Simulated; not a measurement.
# NO on Ru (Ruthenium) (001)

One table from this session's results is given with a row withheld; the runs are named, their logs left out.

Method: DFT PBE+D3(BJ), scalar-relativistic, plane waves, PAW.

1 further run of the same task is left out (set aside as unsound or not needed).

**The starting structure**

Symmetry: P-6m2, No. 187, hexagonal system. Conventional cell: a = 2.698 Å, b = 2.698 Å, c = 21.266 Å, α = 90.00°, β = 90.00°, γ = 120.00°. Around Ru (site symmetry 3m) lie 9 Ru at 2.59 to 2.70 Å. Ru (site symmetry -6m2) is surrounded by 12 Ru at 2.59 to 2.70 Å.

Coordinates:

```cif
data_structure
_symmetry_space_group_name_H-M 'P-6m2'
_symmetry_Int_Tables_number 187
_cell_length_a 2.6976
_cell_length_b 2.6976
_cell_length_c 21.2658
_cell_angle_alpha 90.000
_cell_angle_beta 90.000
_cell_angle_gamma 120.000
_cell_volume 134.02
loop_
_atom_site_label
_atom_site_type_symbol
_atom_site_symmetry_multiplicity
_atom_site_Wyckoff_symbol
_atom_site_fract_x
_atom_site_fract_y
_atom_site_fract_z
_atom_site_occupancy
Ru1 Ru 2 h 0.33333 0.66667 0.40262 1
Ru2 Ru 1 f 0.66667 0.33333 0.50000 1
```

It is a (001) slab, 4.3 Å thick as cut, with 17 Å of vacuum, in a 2×2 surface cell; its outer planes are Ru (top) and Ru (bottom). An earlier relaxation, lower half held, gave -70541.3160 eV, work function 4.96 eV.

Set-up of the first run:

Planes are indexed in the bulk's conventional cell (P6_3/mmc (No. 194)), a = 2.698 Å, b = 2.698 Å, c = 4.266 Å, α = 90.00°, β = 90.00°, γ = 120.00°.

Contents of input.yaml:

```yaml
crystal:
  lattice:
    - [5.3951895537, 0.0, 0.0]
    - [-2.6975947768, 4.6723712117, 0.0]
    - [0.0, 0.0, 24.4258179912]
  atoms:
    - { symbol: Ru, position: [0.1666666667, 0.3333333333, 0.34799244] }
    - { symbol: Ru, position: [0.1666666667, 0.8333333333, 0.34799244] }
    - { symbol: Ru, position: [0.6666666667, 0.3333333333, 0.34799244] }
    - { symbol: Ru, position: [0.6666666667, 0.8333333333, 0.34799244] }
    - { symbol: Ru, position: [0.3333333333, 0.1666666667, 0.4327720382] }
    - { symbol: Ru, position: [0.3333333333, 0.6666666667, 0.4327720382] }
    - { symbol: Ru, position: [0.8333333333, 0.1666666667, 0.4327720382] }
    - { symbol: Ru, position: [0.8333333333, 0.6666666667, 0.4327720382] }
    - { symbol: Ru, position: [0.1666666667, 0.3333333333, 0.5175517788] }
    - { symbol: Ru, position: [0.1666666667, 0.8333333333, 0.5175517788] }
    - { symbol: Ru, position: [0.6666666667, 0.3333333333, 0.5175517788] }
    - { symbol: Ru, position: [0.6666666667, 0.8333333333, 0.5175517788] }
    - { symbol: "N", position: [0.6666666667, 0.8333333333, 0.608439216] }
    - { symbol: O, position: [0.6666666667, 0.8333333333, 0.655929949] }
basis:
  ecutwfc: 420
kpoints:
  mp_grid: { grid: [6, 6, 1] }
hamiltonian:
  xc: pbe
  dispersion: d3bj
scf:
  occupations: { method: gaussian, width: 0.1 }
output:
  forces: true
  eigenvalues: true
  write_density: true
  write_potential: true
  elf: true
  volumetric_format: npy
relax:
  adjacent_minimum: "off"
  f_tol: 0.03
  max_steps: 70
  constraints: [{ sites: [0, 1, 2, 3] }]
efield:
  axis: 3
  dipole_correction: true
```

Started as:

```bash
dft run input.yaml --threads 4 --pin off --max-ram 10240MiB --backend cpu --events-out ev --progress --plain --runs-dir out
```

Among the steps run: NO at the top (Ru) site; NO at the hollow (nearest Ru) site; Start: NO, bridge (Ru-Ru); Start: NO, hollow over Ru.

One of the session's tables, all rows but one given; the rest of the session is left out.

It belongs to the step «Adsorption of NO: the sites compared». 

```
                              start  E_ads (eV)  height (Å)  Δφ, top (eV)  Δ dipole (e·Å)
           top (Ru) at (0.67, 0.83)       -2.36        1.76         +0.03          +0.005
hollow (nearest Ru) at (0.00, 0.00)       -2.21        1.45         +0.88          -0.103
     bridge (Ru-Ru) at (0.92, 0.83)       -2.35        1.52         +0.68          -0.082
     hollow over Ru at (0.83, 0.67)           ?           ?             ?               ?
```

Estimate the missing values for hollow over Ru at (0.83, 0.67).

**Answer.** E_ads (eV): -2.46; height (Å): 1.27; Δφ, top (eV): +0.99; Δ dipole (e·Å): -0.141. In the column «E_ads (eV)» it is the lowest.

To keep in mind: A start on a symmetric site keeps its symmetry, so an end may be a saddle point and not a minimum. Spin polarisation is off in the runs that give these values; a magnetic solution could lie lower. Warnings in the runs' records: xc potential rough in thin density.

Time and hardware: 4 of the runs behind this (PBE+D3(BJ) relaxation; inputs of 14 atoms) took 33 to 74 s of wall time each, on 4 threads of AMD EPYC 9R45 (Zen 5). The hosts were shared, so the times are rough. The program was a development build.
